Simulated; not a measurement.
Program: an electronic-structure code.

input.yaml

```yaml
crystal:
  lattice:
    - [5.69296, 0.0, 0.0]
    - [-2.84648, 4.930248, 0.0]
    - [0.0, 0.0, 15.19313]
  atoms:
    - { symbol: W, position: [0.0, 0.0, 0.0658192] }
    - { symbol: C, position: [0.33335468, 0.16669708, 0.15175893] }
    - { symbol: W, position: [-0.0018168, -0.00087074, 0.25081947] }
    - { symbol: C, position: [0.31943341, 0.15974697, 0.32632669] }
    - { symbol: W, position: [0.0, 0.5, 0.0658192] }
    - { symbol: C, position: [0.33336997, 0.66668849, 0.15176182] }
    - { symbol: W, position: [-0.0018176, 0.49912356, 0.25081545] }
    - { symbol: C, position: [0.31943182, 0.65976548, 0.32632235] }
    - { symbol: W, position: [0.5, 0.0, 0.0658192] }
    - { symbol: C, position: [0.83152768, 0.16577464, 0.15314325] }
    - { symbol: W, position: [0.4967021, -0.00161292, 0.25272282] }
    - { symbol: C, position: [0.83867642, 0.16938864, 0.3355904] }
    - { symbol: W, position: [0.5, 0.5, 0.0658192] }
    - { symbol: C, position: [0.83151973, 0.66578014, 0.15314246] }
    - { symbol: W, position: [0.49670667, 0.49838762, 0.25272214] }
    - { symbol: C, position: [0.83869457, 0.66938044, 0.33559547] }
    - { symbol: F, position: [0.81922387, 0.65969237, 0.42163448] }
    - { symbol: F, position: [0.81930532, 1.15974607, 0.4216306] }
basis:
  ecutwfc: 420.0
kpoints:
  mp_grid: { grid: [3, 3, 1] }
hamiltonian:
  xc: lda
  pseudopotentials: { kind: paw, paw: { folder: soft_1 } }
scf:
  occupations: { method: gaussian, width: 0.1 }
  lower_state_search: "off"
  max_iter: 85
neb:
  images: 7
  f_tol: 0.03
  initial_path: idpp
  max_iterations: 8
  constraints: [{ sites: [0, 4, 8, 12] }]
  final_atoms:
    - { symbol: W, position: [0.0, 0.0, 0.0658192] }
    - { symbol: C, position: [0.33335468, 0.16669708, 0.15175893] }
    - { symbol: W, position: [-0.0018168, -0.00087074, 0.25081947] }
    - { symbol: C, position: [0.31943341, 0.15974697, 0.32632669] }
    - { symbol: W, position: [0.0, 0.5, 0.0658192] }
    - { symbol: C, position: [0.33336997, 0.66668849, 0.15176182] }
    - { symbol: W, position: [-0.0018176, 0.49912356, 0.25081545] }
    - { symbol: C, position: [0.31943182, 0.65976548, 0.32632235] }
    - { symbol: W, position: [0.5, 0.0, 0.0658192] }
    - { symbol: C, position: [0.83152768, 0.16577464, 0.15314325] }
    - { symbol: W, position: [0.4967021, -0.00161292, 0.25272282] }
    - { symbol: C, position: [0.83867642, 0.16938864, 0.3355904] }
    - { symbol: W, position: [0.5, 0.5, 0.0658192] }
    - { symbol: C, position: [0.83151973, 0.66578014, 0.15314246] }
    - { symbol: W, position: [0.49670667, 0.49838762, 0.25272214] }
    - { symbol: C, position: [0.83869457, 0.66938044, 0.33559547] }
    - { symbol: F, position: [0.81922387, 0.65969237, 0.42163448] }
    - { symbol: F, position: [0.81930532, 1.15974607, 0.4216306] }
  order_check: true
```

Command:

```bash
$ dft run input.yaml --threads 2 --pin off --max-ram 5120MiB --backend cpu --events-out ev --progress --plain --runs-dir out
```

Does this input run?

The program refused the input.

```
Error: invalid value for `neb.final_atoms`: is identical to crystal.atoms — the two endpoints must differ for a path to exist
```

Time and hardware: the LDA path search behind this (18 atoms in its input) lasted 0.03 s of wall time on 2 threads of Arm Neoverse N1. The host was shared with other jobs. The program was a development build.
